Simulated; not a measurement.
# NbH5N3Cl: trial inputs and their diagnosis

Aim: try 3 inputs for NbH5N3Cl as typed, read how each ends, and find what has to change.

The runs use an electronic-structure code, Gaussian basis; the settings change from run to run.

### Step 1. The geometry

The geometry comes from an earlier relaxation with PBE0-D4/def2-TZVP; it is a stationary point, not always the lowest conformer. Nb takes a core potential in def2 sets; no spin-orbit term is included.

SMILES `[NH]=[Nb]([NH2])([NH2])[Cl]`, 10 atoms, charge 0, spin multiplicity 1.

Atoms are counted from 1 here; the program's logs count them from 0.

Bond lengths: N1–Nb2 1.740 Å, N1–H6 1.009 Å, Nb2–N3 1.969 Å, Nb2–N4 1.969 Å, Nb2–Cl5 2.336 Å, N3–H7 1.008 Å, N3–H8 1.011 Å, N4–H9 1.008 Å, N4–H10 1.011 Å. Angles: Nb2–N1–H6 169.5°, N1–Nb2–N3 105.3°, N1–Nb2–N4 105.3°, N1–Nb2–Cl5 113.2°, N3–Nb2–N4 112.2°, N3–Nb2–Cl5 110.3°, N4–Nb2–Cl5 110.3°, Nb2–N3–H7 126.1°, Nb2–N3–H8 123.7°, H7–N3–H8 110.1°, Nb2–N4–H9 126.1°, Nb2–N4–H10 123.7°, H9–N4–H10 110.1°.

### Step 2. Input 1

File in.yaml:

```yaml
crystal:
  periodic: [false, false, false]
  atoms:
    - {symbol: N, position_ang: [-1.380755, 1.041988, -0.996151]}
    - {symbol: Nb, position_ang: [0.070542, -0.166925, -0.550454]}
    - {symbol: N, position_ang: [-0.715273, -1.025662, 1.100181]}
    - {symbol: N, position_ang: [1.523890, 0.884381, 0.149720]}
    - {symbol: Cl, position_ang: [0.742309, -1.734870, -2.083995]}
    - {symbol: H, position_ang: [-2.047233, 1.644208, -1.360129]}
    - {symbol: H, position_ang: [-1.680963, -0.943448, 1.455257]}
    - {symbol: H, position_ang: [-0.428176, -1.807800, 1.713428]}
    - {symbol: H, position_ang: [1.853053, 1.967075, -0.095634]}
    - {symbol: H, position_ang: [2.370505, 0.598022, 0.479644]}
basis:
  gaussian: {orbitals: def2-mTZVPP, point_charges: [{charge: 2.00, position_ang: [5.393, -0.015, 0.811]}]}
magnetization: {spin_polarized: true, initial_magnetization: 0}
hamiltonian: {xc: {name: B2GP-PLYP}}
smearing: {width: 0.1}
```

Launch:

```
$ dft run in.yaml --threads 4 --pin off --events-out ev --progress --plain --max-ram 10444MiB
```

Log:

```text
Error: YAML parse error: error: line 18 column 1: unknown field `smearing`, expected one of crystal, accuracy, basis, kpoints, hamiltonian, magnetization, projection, total_charge, correlation, batch, efield, external_charges, scf, relax, neb, saddle, md, ramp, phonons, dielectric, real_time, elastic, magnetic_configurations, gw, evaluate, workflow, output, checkpoint, execution
  --> <input>:18:1
   |
16 | magnetization: {spin_polarized: true, initial_magnetization: 0}
17 | hamiltonian: {xc: {name: B2GP-PLYP}}
18 | smearing: {width: 0.1}
   | ^ unknown field `smearing`, expected one of crystal, accuracy, basis, kpoints, hamiltonian, magnetization, projection, total_charge, correlation, batch, efield, external_charges, scf, relax, neb, saddle, md, ramp, phonons, dielectric, real_time, elastic, magnetic_configurations, gw, evaluate, workflow, output, checkpoint, execution
```

Wall time 0.05 s (4 threads of Arm Neoverse V2, shared host).

What is wrong: The program refused the input. The input holds a key that doesn't belong there. Its coordinates are also moved off the relaxed structure. Fix: remove the key, or spell it as the input reference has it.

### Step 3. Input 2

File in.yaml:

```yaml
crystal:
  periodic: [false, false, false]
  atoms:
    - {symbol: N, position_ang: [-1.232860, 0.921794, -0.965470]}
    - {symbol: Nb, position_ang: [-0.012656, -0.198706, -0.433351]}
    - {symbol: N, position_ang: [-0.801708, -1.135135, 1.107993]}
    - {symbol: N, position_ang: [1.527827, 0.913906, 0.080691]}
    - {symbol: Cl, position_ang: [0.610705, -1.733008, -2.080162]}
    - {symbol: H, position_ang: [-1.930525, 1.479709, -1.434766]}
    - {symbol: H, position_ang: [-1.726826, -0.988922, 1.481082]}
    - {symbol: H, position_ang: [-0.288543, -1.779021, 1.695451]}
    - {symbol: H, position_ang: [1.579272, 1.919121, 0.023103]}
    - {symbol: H, position_ang: [2.358313, 0.549163, 0.528229]}
basis:
  gaussian: {orbitals: cc-pVTZ-DK}
hamiltonian: {xc: {name: HF}}
correlation: {active_space: {window: {electrons: 3, orbitals: 2}}}
accuracy: high
output: {forces: true}
```

Launched as before.

Log:

```text
Functional definition: HF
  name "HF"
  cite "Fock, Z. Phys. 61, 126 (1930) doi:10.1007/BF01340294"
  parent pbe
  exchange = exact_x
  correlation = 0
4718 factors; integrals over basis functions are off by at most 1.7e-8 eV
mean field evaluation 1: about -120937.9550 eV, gradient 6.9e1 eV
mean field evaluation 2: about -120938.0651 eV, gradient 6.9e1 eV
mean field evaluation 4: about -120946.8689 eV, gradient 1.3e1 eV
mean field evaluation 8: about -120947.2244 eV, gradient 9.1e-1 eV
mean field evaluation 16: about -120947.2269 eV, gradient 2.0e-6 eV
mean field -120947.22685488 eV, -4444.7286059419 hartree, gradient 5.1e-8 eV, S^2 0.000000; 0 other end points of the search recorded, 0 dependent functions left out
reference -120947.22685488 eV, -4444.7286059419 hartree; 42, 42 occupied and 229, 229 virtual orbitals, 4718 factors
Error: 3 electrons in 2 orbitals form no window around the highest filled level of the reference
```

It took 28 s on 4 threads of Arm Neoverse V2, shared host; peak memory 2.3 GiB.

Diagnosis: The run stopped with an error. The active space doesn't fit the electrons. Cure: choose a window whose electrons and orbitals fit the reference.

### Step 4. Input 3

File in.yaml:

```yaml
crystal:
  periodic: [false, false, false]
  atoms:
    - {symbol: N, position_ang: [-1.284210, 0.883685, -0.971282]}
    - {symbol: Nb, position_ang: [0.013876, -0.199421, -0.403334]}
    - {symbol: N, position_ang: [-0.827290, -1.053508, 1.100692]}
    - {symbol: N, position_ang: [1.531235, 0.860392, 0.080030]}
    - {symbol: Cl, position_ang: [0.567174, -1.728257, -2.092867]}
    - {symbol: H, position_ang: [-1.892494, 1.503003, -1.458283]}
    - {symbol: H, position_ang: [-1.725029, -1.045804, 1.516941]}
    - {symbol: H, position_ang: [-0.305082, -1.814147, 1.687395]}
    - {symbol: H, position_ang: [1.604554, 1.934059, -0.029123]}
    - {symbol: H, position_ang: [2.319303, 0.573559, 0.483873]}
basis:
  gaussian: {orbitals: def2-SVP}
hamiltonian: {xc: {name: M06-2X}, dispersion: d3bj}
accuracy: high
scf: {lower_state_search: light}
output: {forces: true}
```

The command is unchanged.

Log:

```text
Error: YAML parse error: error: line 16 column 19: hamiltonian.xc: no functional is named "M06-2X"; the names, which are not case-sensitive, are SVWN5, SPW92, PBE, PBE0, PBEsol, revPBE, revPBE0, RPBE, rPW86-PBE, HSE06, wPBEh, LC-wPBE, HISS, HF, BLYP, B3LYP, B3LYP5, BHLYP, CAM-B3LYP, r2SCAN, r2SCANh, r2SCAN0, r2SCAN50, B97, wB97, wB97X, wB97X-V, B97M-V, wB97M-V, B2PLYP, B2GP-PLYP, PBE0-DH, PBE-QIDH
  --> <input>:16:19
   |
14 | basis:
15 |   gaussian: {orbitals: def2-SVP}
16 | hamiltonian: {xc: {name: M06-2X}, dispersion: d3bj}
   |                   ^ hamiltonian.xc: no functional is named "M06-2X"; the names, which are not case-sensitive, are SVWN5, SPW92, PBE, PBE0, PBEsol, revPBE, revPBE0, RPBE, rPW86-PBE, HSE06, wPBEh, LC-wPBE, HISS, HF, BLYP, B3LYP, B3LYP5, BHLYP, CAM-B3LYP, r2SCAN, r2SCANh, r2SCAN0, r2SCAN50, B97, wB97, wB97X, wB97X-V, B97M-V, wB97M-V, B2PLYP, B2GP-PLYP, PBE0-DH, PBE-QIDH
17 | accuracy: high
18 | scf: {lower_state_search: light}
   |
```

It took 0.05 s on 4 threads of Arm Neoverse V2, shared host.

**Diagnosis.** The program refused the input. The method's name isn't one that the program takes here. Its coordinates are also moved off the relaxed structure. 

### Step 5. Summary

```
input                  level                ended                                                    cause    time
    1  B2GP-PLYP/def2-mTZVPP              refused          the input holds a key that doesn't belong there  0.05 s
    2          HF/cc-pVTZ-DK  stopped by an error               the active space doesn't fit the electrons    28 s
    3        M06-2X/def2-SVP              refused  the method's name isn't one that the program takes here  0.05 s
```

**Reading.** 2 refused, 1 stopped by an error. A refusal costs no computing time.
